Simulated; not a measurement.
# BaGdCrFeO6 (F-43m): the equilibrium volume, part 2 of 3

Aim: the volume at which the pressure of BaGdCrFeO6 (F-43m) vanishes.

DFT PBE, scalar-relativistic, plane waves, PAW. Earlier steps stand in the parts before.

### Step 3. Relaxing cell and atoms (PBE, 4×4×4 mesh)

File input.yaml:

```yaml
crystal:
  lattice:
    - [0.0, 4.15876311, 4.15876311]
    - [4.15876311, 0.0, 4.15876311]
    - [4.15876311, 4.15876311, 0.0]
  atoms:
    - { symbol: Ba, position: [0.25, 0.25, 0.25] }
    - { symbol: Gd, position: [0.5, 0.5, 0.5], spin: 0.74 }
    - { symbol: Cr, position: [0.0, 0.0, 0.0], spin: 1.55 }
    - { symbol: Fe, position: [0.75, 0.75, 0.75], spin: -0.36 }
    - { symbol: O, position: [0.76038918, 0.23961082, 0.23961082] }
    - { symbol: O, position: [0.23961082, 0.76038918, 0.76038918] }
    - { symbol: O, position: [0.76038918, 0.76038918, 0.23961082] }
    - { symbol: O, position: [0.23961082, 0.23961082, 0.76038918] }
    - { symbol: O, position: [0.23961082, 0.76038918, 0.23961082] }
    - { symbol: O, position: [0.76038918, 0.23961082, 0.76038918] }
basis:
  ecutwfc: 420
kpoints:
  mp_grid: { grid: [4, 4, 4] }
hamiltonian:
  xc: pbe
scf:
  occupations: { method: gaussian, width: 0.1 }
output:
  forces: true
  stress: true
  eigenvalues: true
  populations: true
  hubbard: { sites: [{ species: Gd, l: f }] }
magnetization:
  spin_polarized: true
relax:
  adjacent_minimum: "off"
  f_tol: 0.05
  max_steps: 80
  cell: { stress_tol: 0.5 }
```

Launch:

```sh
dft run input.yaml --threads 8 --pin off --max-ram 14336MiB --backend cpu --events-out ev --progress --plain --runs-dir out
```

Output:

```text
Warning: where an SCF of this run starts from atoms to list the orders of its open shells, Gd (site 1, from 0) starts with 6.64 μB on its 4f shell, in the place of the 0.74 μB that the deck gives it: an open f shell starts with all that it can hold by Hund's first rule. To start from spheres of the given moment, type scf.initial_density.shell_occupations: []
Warning: RAYON_NUM_THREADS=8 ignored (pool sized by the plan → 8); use --threads N
Gd: projections on atomic orbitals take those of the free atom [Kr 4d10] 4f7 5s2 5p6 5d1 6s2, of charge +0.00 (hamiltonian.pseudopotentials.projection_atoms); the dataset's partial waves leave at most 2.5e-4 of an orbital's norm unspanned inside its sphere
Engine: dft, aarch64-unknown-linux-gnu
Pseudopotentials: kind: paw
Pseudopotential: Ba, paw, valence charge 10, recommended cutoff 420 eV (normal), Ba.paw
Pseudopotential: Gd, paw, valence charge 18, recommended cutoff 420 eV (normal), Gd.paw
Pseudopotential: Cr, paw, valence charge 14, recommended cutoff 420 eV (normal), Cr.paw
Pseudopotential: Fe, paw, valence charge 16, recommended cutoff 420 eV (normal), Fe.paw
Pseudopotential: O, paw, valence charge 6, recommended cutoff 420 eV (normal), O.paw
Functional definition: PBE
  parameter kappa = 0.804
  parameter beta = 0.06672455060314922
  exchange = pbe_x(kappa = kappa, mu = beta*pi^2/3)
  correlation = pbe_c(beta = beta)
Crystal: 10 atoms, lattice volume = 143.854 Å³
Basis set: ecut = 420 eV, 2741 PW (Γ), exchange–correlation on 80×80×80 points (8 copies of the dense FFT grid, shifted against one another)
Bands: 59, of which v1, the nominal top of the filled ones, is band 47 counted from 1 (46 counted from 0)
Symmetry: 24 space group operations
Space group: F-43m (ITA 216), of the structure as read, at distance tolerance 5.2e-5 Å
Magnetic group: BNS 216.74 (UNI 1576), of the structure as read, at distance tolerance 5.2e-5 Å
k-points: 8 of 64 (time reversal used)
Non-local potential: Ba, projectors of the file, l = 0: 3, l = 1: 2, l = 2: 2, l = 3: 2
Non-local potential: Gd, projectors of the file, l = 0: 3, l = 1: 2, l = 2: 2, l = 3: 3
Non-local potential: Cr, projectors of the file, l = 0: 3, l = 1: 2, l = 2: 3, l = 3: 1
Non-local potential: Fe, projectors of the file, l = 0: 3, l = 1: 2, l = 2: 3, l = 3: 1
Non-local potential: O, projectors of the file, l = 0: 2, l = 1: 2, l = 2: 1
PAW form: soft (Blöchl's): semilocal exchange-correlation on the pseudo side does not see the compensation charge
PAW one-centre angular grid: Ba, 194 points (default); XC on 64 Gauss nodes
PAW one-centre angular grid: Gd, 590 points (default); XC on 64 Gauss nodes
PAW one-centre angular grid: Cr, 590 points (default); XC on 64 Gauss nodes
PAW one-centre angular grid: Fe, 590 points (default); XC on 64 Gauss nodes
PAW one-centre angular grid: O, 110 points (default); XC on 64 Gauss nodes
Initial density: superposition of atomic densities (chi_scale 0.1, normalization cell, long waves kept (reshape's long-wave potential 0.01 eV rms))
Starting moments: Σ|m| = 2.65 μB on 3 of 10 sites
Initial wavefunctions: pseudopotential atomic-orbital guess
Functional: x = pbe(κ = 0.804, μ = 0.2195149727645171), c = pbe(β = 0.06672455060314922)
SCF iter   1: F=—  HF=-26546.128399 eV  |F-HF|=—  |Δ(HF+E_count)|=         —  Δρ=7.99e-2 (↑7.99e-2 ↓6.58e-2)  dr2=4.19e1  dr2_m=6.94e-1  M=7.255 μB ∫|m|=9.011 μB  β_m=0.30  ethr=3.10e-3  ⟨swp⟩=7.4  Hψ=3813  notcnv=0  defer=18
Mixer restart at iter 1: flushing history
preconditioner: auto → Kerker (q_TF=auto, 2.542 Å⁻¹)  [metal: Δε(μ)=0.007 eV  Ē_g=9.332 eV  σ=0.100 eV  W_gap=0.04  n_scr=50 (ndim 8)  ℏωp=26.6 eV  f_vac=0.000  D(μ)=17.19/eV (n_scr^D=258)]
spin=Collinear: Kerker preconditioning applied to the charge; magnetization (m = ρ↑ − ρ↓) channel mixes plain (no charge-response kernel on spin).
SCF iter   2: F=—  HF=-26547.580978 eV  |F-HF|=—  |Δ(HF+E_count)|=    1.45e0  Δρ=3.91e-2 (↑3.91e-2 ↓3.18e-2)  dr2=1.08e1  dr2_m=5.97e-1  M=7.587 μB ∫|m|=9.250 μB  β_m=0.39  ethr=3.10e-3  ⟨swp⟩=4.1  Hψ=2122  notcnv=0  defer=56
SCF iter   3: F=—  HF=-26546.373789 eV  |F-HF|=—  |Δ(HF+E_count)|=    1.21e0  Δρ=2.10e-2 (↑2.10e-2 ↓1.73e-2)  dr2=3.70e0  dr2_m=1.93e-1  M=7.762 μB ∫|m|=9.313 μB  β_m=0.55  ethr=3.10e-3  ⟨swp⟩=3.2  Hψ=1675  notcnv=0  defer=71
SCF iter   4: F=—  HF=-26545.432644 eV  |F-HF|=—  |Δ(HF+E_count)|=   9.41e-1  Δρ=1.17e-2 (↑9.66e-3 ↓1.17e-2)  dr2=8.76e-1  dr2_m=3.24e-2  M=8.075 μB ∫|m|=9.520 μB  β_m=0.62  ethr=3.10e-3  ⟨swp⟩=3.3  Hψ=1710  notcnv=0  defer=73
SCF iter   5: F=—  HF=-26545.544359 eV  |F-HF|=—  |Δ(HF+E_count)|=   1.12e-1  Δρ=7.64e-3 (↑7.64e-3 ↓5.01e-3)  dr2=3.44e-1  dr2_m=7.70e-3  M=8.037 μB ∫|m|=9.537 μB  β_m=0.72  ethr=9.31e-4  ⟨swp⟩=2.9  Hψ=1767  notcnv=0  defer=76
SCF iter   6: F=—  HF=-26545.631632 eV  |F-HF|=—  |Δ(HF+E_count)|=   8.73e-2  Δρ=3.37e-3 (↑2.53e-3 ↓3.37e-3)  dr2=6.25e-2  dr2_m=3.63e-3  M=7.997 μB ∫|m|=9.597 μB  β_m=0.77  ethr=3.66e-4  ⟨swp⟩=3.0  Hψ=1711  notcnv=0  defer=75
SCF iter   7: F=—  HF=-26551.189537 eV  |F-HF|=—  |Δ(HF+E_count)|=         —  Δρ=1.22e-1 (↑1.22e-1 ↓1.12e-1)  dr2=1.44e-1  dr2_m=1.80e1  M=4.000 μB ∫|m|=12.708 μB  β_m=1.00  ethr=6.65e-5  ⟨swp⟩=2.2  Hψ=1618  notcnv=0  defer=77
Mixer restart at iter 7: flushing history
SCF iter   8: F=—  HF=-26547.476323 eV  |F-HF|=—  |Δ(HF+E_count)|=         —  Δρ=1.38e-2 (↑8.35e-3 ↓1.38e-2)  dr2=9.04e-2  dr2_m=1.37e-1  M=4.000 μB ∫|m|=13.013 μB  β_m=0.77  ethr=5.32e-5  ⟨swp⟩=3.4  Hψ=2574  notcnv=0  defer=80
Mixer restart at iter 8: flushing history
SCF iter   9: F=—  HF=-26547.458709 eV  |F-HF|=—  |Δ(HF+E_count)|=         —  Δρ=1.39e-2 (↑1.39e-2 ↓2.43e-3)  dr2=3.52e-1  dr2_m=6.71e-2  M=4.000 μB ∫|m|=13.234 μB  β_m=0.77  ethr=5.32e-5  ⟨swp⟩=2.9  Hψ=2093  notcnv=0  defer=74
Mixer restart at iter 9: flushing history
SCF iter  10: F=—  HF=-26547.499029 eV  |F-HF|=—  |Δ(HF+E_count)|=   4.03e-2  Δρ=1.62e-2 (↑1.62e-2 ↓7.67e-3)  dr2=4.21e-1  dr2_m=5.99e-2  M=4.000 μB ∫|m|=12.868 μB  β_m=0.53  ethr=5.32e-5  ⟨swp⟩=3.2  Hψ=2449  notcnv=0  defer=76
SCF iter  11: F=—  HF=-26547.467254 eV  |F-HF|=—  |Δ(HF+E_count)|=   3.18e-2  Δρ=4.91e-3 (↑4.91e-3 ↓1.49e-3)  dr2=2.00e-2  dr2_m=7.84e-3  M=4.000 μB ∫|m|=13.033 μB  β_m=0.79  ethr=5.32e-5  ⟨swp⟩=2.4  Hψ=1990  notcnv=0  defer=82
SCF iter  12: F=—  HF=-26547.487129 eV  |F-HF|=—  |Δ(HF+E_count)|=   1.99e-2  Δρ=6.30e-3 (↑6.30e-3 ↓1.05e-3)  dr2=5.85e-2  dr2_m=1.37e-2  M=4.000 μB ∫|m|=12.874 μB  β_m=0.68  ethr=2.13e-5  ⟨swp⟩=2.4  Hψ=1745  notcnv=0  defer=82  recentre
SCF iter  13: F=—  HF=-26547.487347 eV  |F-HF|=—  |Δ(HF+E_count)|=   2.18e-4  Δρ=2.19e-3 (↑2.19e-3 ↓6.88e-4)  dr2=4.65e-3  dr2_m=1.57e-3  M=4.000 μB ∫|m|=12.955 μB  β_m=0.65  ethr=2.13e-5  ⟨swp⟩=2.0  Hψ=1790  notcnv=0  defer=78
SCF iter  14: F=—  HF=-26547.487082 eV  |F-HF|=—  |Δ(HF+E_count)|=   2.66e-4  Δρ=9.18e-4 (↑9.18e-4 ↓2.17e-4)  dr2=1.21e-3  dr2_m=2.80e-4  M=4.000 μB ∫|m|=12.935 μB  β_m=0.83  ethr=4.95e-6  ⟨swp⟩=2.2  Hψ=1870  notcnv=0  defer=80
SCF iter  15: F=—  HF=-26547.487438 eV  |F-HF|=—  |Δ(HF+E_count)|=   3.57e-4  Δρ=5.45e-4 (↑5.45e-4 ↓2.12e-4)  dr2=5.32e-4  dr2_m=6.15e-5  M=4.000 μB ∫|m|=12.925 μB  β_m=0.75  ethr=1.28e-6  ⟨swp⟩=2.1  Hψ=1596  notcnv=0  defer=80
SCF iter  16: F=—  HF=-26547.487475 eV  |F-HF|=—  |Δ(HF+E_count)|=   3.71e-5  Δρ=2.24e-4 (↑2.24e-4 ↓7.18e-5)  dr2=4.70e-5  dr2_m=2.04e-5  M=4.000 μB ∫|m|=12.924 μB  β_m=0.87  ethr=5.66e-7  ⟨swp⟩=2.0  Hψ=1647  notcnv=0  defer=80
SCF iter  17: F=—  HF=-26547.487220 eV  |F-HF|=—  |Δ(HF+E_count)|=   2.56e-4  Δρ=9.37e-5 (↑9.37e-5 ↓4.17e-5)  dr2=3.97e-5  dr2_m=2.26e-6  M=4.000 μB ∫|m|=12.926 μB  β_m=0.89  ethr=5.00e-8  ⟨swp⟩=2.2  Hψ=1642  notcnv=0  defer=80
SCF iter  18: F=—  HF=-26547.487216 eV  |F-HF|=—  |Δ(HF+E_count)|=   4.17e-6  Δρ=1.90e-5 (↑1.90e-5 ↓1.39e-5)  dr2=4.50e-6  dr2_m=3.89e-8  M=4.000 μB ∫|m|=12.924 μB  β_m=0.95  ethr=4.22e-8  ⟨swp⟩=2.0  Hψ=1506  notcnv=0  defer=80
SCF iter  19: F=—  HF=-26547.487214 eV  |F-HF|=—  |Δ(HF+E_count)|=   1.17e-6  Δρ=2.29e-5 (↑2.29e-5 ↓8.01e-6)  dr2=1.10e-6  dr2_m=1.66e-7  M=4.000 μB ∫|m|=12.924 μB  β_m=0.96  ethr=4.79e-9  ⟨swp⟩=2.0  Hψ=1559  notcnv=0  defer=80
SCF iter  20: F=—  HF=-26547.487214 eV  |F-HF|=—  |Δ(HF+E_count)|=   8.68e-8  Δρ=1.92e-5 (↑1.92e-5 ↓3.42e-6)  dr2=5.88e-7  dr2_m=1.09e-7  M=4.000 μB ∫|m|=12.923 μB  β_m=0.83  ethr=1.17e-9  ⟨swp⟩=2.1  Hψ=1674  notcnv=0  defer=80
SCF iter  21: F=—  HF=-26547.487214 eV  |F-HF|=—  |Δ(HF+E_count)|=   2.58e-8  Δρ=3.00e-6 (↑3.00e-6 ↓1.69e-6)  dr2=2.56e-8  dr2_m=1.90e-9  M=4.000 μB ∫|m|=12.923 μB  β_m=0.86  ethr=6.26e-10  ⟨swp⟩=2.0  Hψ=1193  notcnv=0  defer=80
SCF iter  22: F=—  HF=-26547.487214 eV  |F-HF|=—  |Δ(HF+E_count)|=   6.20e-9  Δρ=3.52e-6 (↑3.52e-6 ↓9.47e-7)  dr2=1.93e-8  dr2_m=3.41e-9  M=4.000 μB ∫|m|=12.923 μB  β_m=0.80  ethr=2.72e-11  ⟨swp⟩=2.1  Hψ=1631  notcnv=0  defer=80
SCF iter  23: F=—  HF=-26547.487214 eV  |F-HF|=—  |Δ(HF+E_count)|=   2.58e-9  Δρ=1.86e-6 (↑1.86e-6 ↓5.25e-7)  dr2=6.31e-9  dr2_m=8.20e-10  M=4.000 μB ∫|m|=12.923 μB  β_m=0.68  ethr=2.05e-11  ⟨swp⟩=2.1  Hψ=1291  notcnv=0  defer=80
SCF iter  24: F=-26547.487214 eV  HF=-26547.487214 eV  |F-HF|=1.16e-8  |Δ(HF+E_count)|=   1.58e-9  Δρ=2.30e-6 (↑2.30e-6 ↓5.10e-7)  dr2=1.26e-8  dr2_m=1.58e-9  M=4.000 μB ∫|m|=12.923 μB  ethr=6.71e-12  ⟨swp⟩=11.3  Hψ=4580  notcnv=0
SCF 1 converged in 24 iterations: F = -26547.487214 eV  dr2 = 1.26e-8
relax step   1: F+E_penalty+E_count = -26547.48721441 eV  Δ(F+E_penalty+E_count) = +0.000e0 eV  max|allowed force component| = 2.713e0 eV/Å  Δτ_max = 0.0000 Å  P = -6.367 GPa  Ω = 143.854 Å³  (24 SCF iters, dr2 threshold 1.00e-7 eV, accepted)
[... from here on, the SCF cycles and remarks between the steps are left out ...]
relax step   2: F+E_penalty+E_count = -26548.47338862 eV  Δ(F+E_penalty+E_count) = -9.862e-1 eV  max|allowed force component| = 7.895e-1 eV/Å  Δτ_max = 0.0796 Å  P = -4.087 GPa  Ω = 140.477 Å³  energy of the carried Pulay correction = +1.145e-2 eV  (13 SCF iters, dr2 threshold 1.00e-6 eV, accepted)
relax step   3: F+E_penalty+E_count = -26548.56978058 eV  Δ(F+E_penalty+E_count) = -9.639e-2 eV  max|allowed force component| = 3.391e-1 eV/Å  Δτ_max = 0.0314 Å  P = +3.173 GPa  Ω = 134.110 Å³  energy of the carried Pulay correction = +3.380e-2 eV  (13 SCF iters, dr2 threshold 1.00e-6 eV, accepted)
relax step   4: F+E_penalty+E_count = -26548.59222600 eV  Δ(F+E_penalty+E_count) = -2.245e-2 eV  max|allowed force component| = 2.205e-2 eV/Å  Δτ_max = 0.0080 Å  P = -0.286 GPa  Ω = 137.021 Å³  energy of the carried Pulay correction = +2.345e-2 eV  (12 SCF iters, dr2 threshold 1.00e-6 eV, accepted)
relax step   5: F+E_penalty+E_count = -26548.57507305 eV  Δ(F+E_penalty+E_count) = +1.715e-2 eV  max|allowed force component| = 2.235e-2 eV/Å  Δτ_max = 0.0000 Å  P = -0.513 GPa  Ω = 137.021 Å³  stress off target by 5.13e-1 GPa  SCF on the basis re-selected at this cell (its energy is not comparable with the rows above)  (14 SCF iters)
relax step   6: F+E_penalty+E_count = -26548.57754019 eV  Δ(F+E_penalty+E_count) = -2.467e-3 eV  max|allowed force component| = 5.188e-3 eV/Å  Δτ_max = 0.0001 Å  P = -0.008 GPa  Ω = 136.542 Å³  energy of the carried Pulay correction = +1.677e-3 eV  (10 SCF iters, dr2 threshold 6.57e-7 eV, accepted)
relax step   7: F+E_penalty+E_count = -26548.57540626 eV  Δ(F+E_penalty+E_count) = +2.134e-3 eV  max|allowed force component| = 5.102e-3 eV/Å  Δτ_max = 0.0000 Å  P = -0.022 GPa  Ω = 136.542 Å³  stress off target by 2.25e-2 GPa  SCF on the basis re-selected at this cell (its energy is not comparable with the rows above)  (7 SCF iters)
basis re-selected at this cell: Δ(F+E_penalty+E_count) = +2.134e-3 eV, ΔP = -0.014 GPa vs the last step (what re-selecting the basis moved, of the pressure what is left beyond the Pulay correction that the steps carried, after the strain that the cell walked since its last selection, with what the two solves' SCF thresholds leave and, on support functions, any second-order correction that the steps lacked; it is no measure of the basis error at this ecutwfc). This SCF's stress stands 2.25e-2 GPa from its target on what of the cell is left free (relax.cell.stress_tol is 5.00e-1 GPa) and its largest allowed force component is 5.10e-3 eV/Å (relax.f_tol is 5.00e-2 eV/Å): within both
SCF converged after 7 iterations
Magnetization: 3.9999 μB (48.9999 up, 45.0001 down)
Absolute magnetization: 12.0348 μB (∫|ρ↑−ρ↓|, with the PAW one-centre terms)
Spin contamination: 3.8627 ħ² per cell (⟨S²⟩ above its minimum at these occupations)
Per-site moments (μB) at R_I (Å): [(0.005706491395039359, 1.194595212713599), (6.721401240394357, 0.9197761908082358), (0.8364359570512505, 0.766140000771896), (-3.5213475237082474, 1.1945952127135988), (-0.06561643788462976, 0.766140000771896), (-0.06561643788462981, 0.7661400007718965), (-0.06561643788463005, 0.7661400007718965), (-0.06561643788463002, 0.766140000771896), (-0.06561643788463002, 0.766140000771896), (-0.06561643788463023, 0.7661400007718965)]
Free energy (F): -26548.575406 eV
Harris-Foulkes:  -26548.575406 eV  (|F-HF|=2.71e-9)
Internal energy: -26548.541171 eV  (E = F + TS)
E sigma→0 (E₀):  -26548.558289 eV
Entropy (-TS):   -0.034235 eV (-3.424 meV/atom)
Fermi energy:    10.224368 eV
--- Per-component energies (eV) ---
  E_band       = -615.776845
  E_kinetic    = 2301.429775
  E_local      = -9027.550773  (includes V_loc(G=0)·N_el)
  E_nonlocal   = 939.387555
  E_hartree    = 3670.879235
  E_xc         = -1099.034537
  E_vxc        = -1279.601922  (∫ρ·V_xc dr)
  E_paw        = -15184.380014  (= ΣΔE_a)
  E_vpaw       = -891.218192  (= ΣTr[D̂ρ^β])
  E_aug_tail   = 0.015763  (compensation charges beyond the density's cutoff)
  E_ewald      = -8149.288176
  E_smearing   = -0.034235  (= −TS)
  E_closure    = 0.000000  (closes the sum)
  Σ components = -26548.575406   (vs F -26548.575406, Δ=0.00e0)
--- Forces (eV/Å), atoms counted from 1 ---
  atom   1  Ba    -0.00000000     0.00000000     0.00000000
  atom   2  Gd     0.00000000    -0.00000000    -0.00000000
  atom   3  Cr     0.00000000    -0.00000000    -0.00000000
  atom   4  Fe    -0.00000000     0.00000000     0.00000000
  atom   5  O     -0.00510176     0.00000000     0.00000000
  atom   6  O      0.00510176     0.00000000     0.00000000
  atom   7  O      0.00000000     0.00000000     0.00510176
  atom   8  O     -0.00000000     0.00000000    -0.00510176
  atom   9  O     -0.00000000    -0.00510176     0.00000000
  atom  10  O     -0.00000000     0.00510176    -0.00000000
  max |Σ_I F_I| component: 2.08e-17 eV/Å
--- Stress (GPa, compression-positive) ---
       -0.022469      -0.000000      -0.000000
       -0.000000      -0.022469      -0.000000
       -0.000000       0.000000      -0.022469
  P = ⅓ Tr σ = -0.0225 GPa (-0.225 kbar)
--- Band table (eV; the first three rows and the last of 16) ---
  k-point 0 ↑: bands = ["-75.3843", "-63.4844", "-41.5335", "-41.5335", "-41.5335", "-34.7692", "-34.7692", "-34.7692", "-32.6182", "-15.6317", "-10.7219", "-10.7219", "-10.7219", "-7.7572", "-6.8810", "-6.8810", "-6.0974", "-6.0974", "-6.0974", "-1.1590", "-1.1590", "-1.1590", "4.9851", "4.9851", "5.1028", "5.5125", "5.5125", "5.5125", "7.0553", "7.0553", "7.0553", "7.6296", "7.6296", "7.6296", "7.6500", "7.6500", "7.6500", "7.8995", "8.6857", "8.6857", "8.6857", "9.4389", "9.4389", "9.4389", "9.4514", "9.4514", "9.4514", "9.9439", "9.9439", "9.9439", "9.9672", "9.9672", "10.8233", "10.8233", "10.8233", "11.3074", "13.1088", "13.1088", "15.2633"]
[... 3 lines left out ...]
--- Relaxed structure (5 steps of the walk, 5 accepted, 2 SCFs on fresh bases) ---
  F+E_penalty+E_count = -26548.57540626 eV   max|allowed force component| = 5.102e-3 eV/Å   (the final SCF, on the basis selected at the relaxed cell)
  cell:  # Å, volume = 136.5419 Å³
    - [1.3375351586350924e-33, 4.087069555345775, 4.087069555345775]
    - [4.087069555345775, -1.703765023499463e-33, 4.087069555345775]
    - [4.087069555345775, 4.087069555345775, 2.614562774379549e-33]
  atoms:
    - { symbol: Ba, position: [0.25, 0.25, 0.25] }
    - { symbol: Gd, position: [0.5, 0.5, 0.5] }
    - { symbol: Cr, position: [6.683774108282205e-19, -1.675017012021975e-19, -3.3369988721994053e-19] }
    - { symbol: Fe, position: [0.75, 0.75, 0.75] }
    - { symbol: O, position: [0.7727822994410452, 0.22721770055895485, 0.22721770055895485] }
    - { symbol: O, position: [0.22721770055895496, 0.772782299441045, 0.7727822994410452] }
    - { symbol: O, position: [0.772782299441045, 0.772782299441045, 0.22721770055895496] }
    - { symbol: O, position: [0.22721770055895482, 0.22721770055895482, 0.7727822994410452] }
    - { symbol: O, position: [0.22721770055895485, 0.7727822994410452, 0.22721770055895485] }
    - { symbol: O, position: [0.772782299441045, 0.22721770055895496, 0.7727822994410452] }
--- Löwdin populations: 10 sites ---
  site symbol       q [e]    m [muB]
     0     Ba      8.1606     0.0114
     1     Gd     17.4392     6.9493
     2     Cr     12.7473     0.9670
     3     Fe     14.8260    -3.5536
     4      O      6.7145    -0.0701
     5      O      6.7145    -0.0701
     6      O      6.7145    -0.0701
     7      O      6.7145    -0.0701
     8      O      6.7145    -0.0701
     9      O      6.7145    -0.0701
  spilling = 0.005740 (of n_electrons = 94.000000)
--- Occupation matrices: 1 shell (Löwdin-built; ε = 2.00e-2, provisional) ---
  Gd1 f_4F: site group Td (-43m)
  Gd1 f_4F up     Tr n = 6.9691  λ = 0.994 0.994 0.994 0.996 0.996 0.996 0.998  [7× z3 0.14 (T1u 0.43) T1(0.43)]
  Gd1 f_4F dn     Tr n = 0.1700  λ = 0.001 0.017 0.017 0.017 0.040 0.040 0.040  [4× z(x2-y2) 0.25 (T2u 0.75) T1(0.75) | 3× z3 0.33 (T1u 1.00) T2(1.00)]
  Tr n, λ and their labels are of the run-group-symmetrised matrices; stabiliser: 24 of 48 elements of G0×{1,Θ} (closed), max defect 5.7e-15 at τ = 4.2e-3
```

Wall time 34 s (8 threads of Arm Neoverse V1, shared host); peak memory 0.81 GiB.

The steps of the relaxation:

| step | energy from step 1 (meV/atom) | largest force component (eV/Å) | pressure (GPa) | volume (Å³/atom) |
| --- | --- | --- | --- | --- |
| 1 | 0.0 | 2.713 | -6.37 | 14.385 |
| 2 | -98.6 | 0.790 | -4.09 | 14.048 |
| 3 | -108.3 | 0.339 | 3.17 | 13.411 |
| 4 | -110.5 | 0.022 | -0.29 | 13.702 |
| 5 | -108.8 | 0.022 | -0.51 | 13.702 |
| 6 | -109.0 | 0.005 | -0.01 | 13.654 |
| 7 | -108.8 | 0.005 | -0.02 | 13.654 |

Step 1 is the start. Step 5 repeats a cell on a basis chosen anew, so the energy can jump there without a move. Step 7 repeats the geometry before it on a plane-wave basis chosen anew for the final cell, which shifts the energy by +0.2 meV/atom.

Result: volume 13.654 Å³/atom, pressure -0.02 GPa, no gap, spin moments in the atoms' spheres Gd 6.72; Cr 0.84; Fe -3.52; O -0.07 μB.

(Part 2 of 3 ends here.)
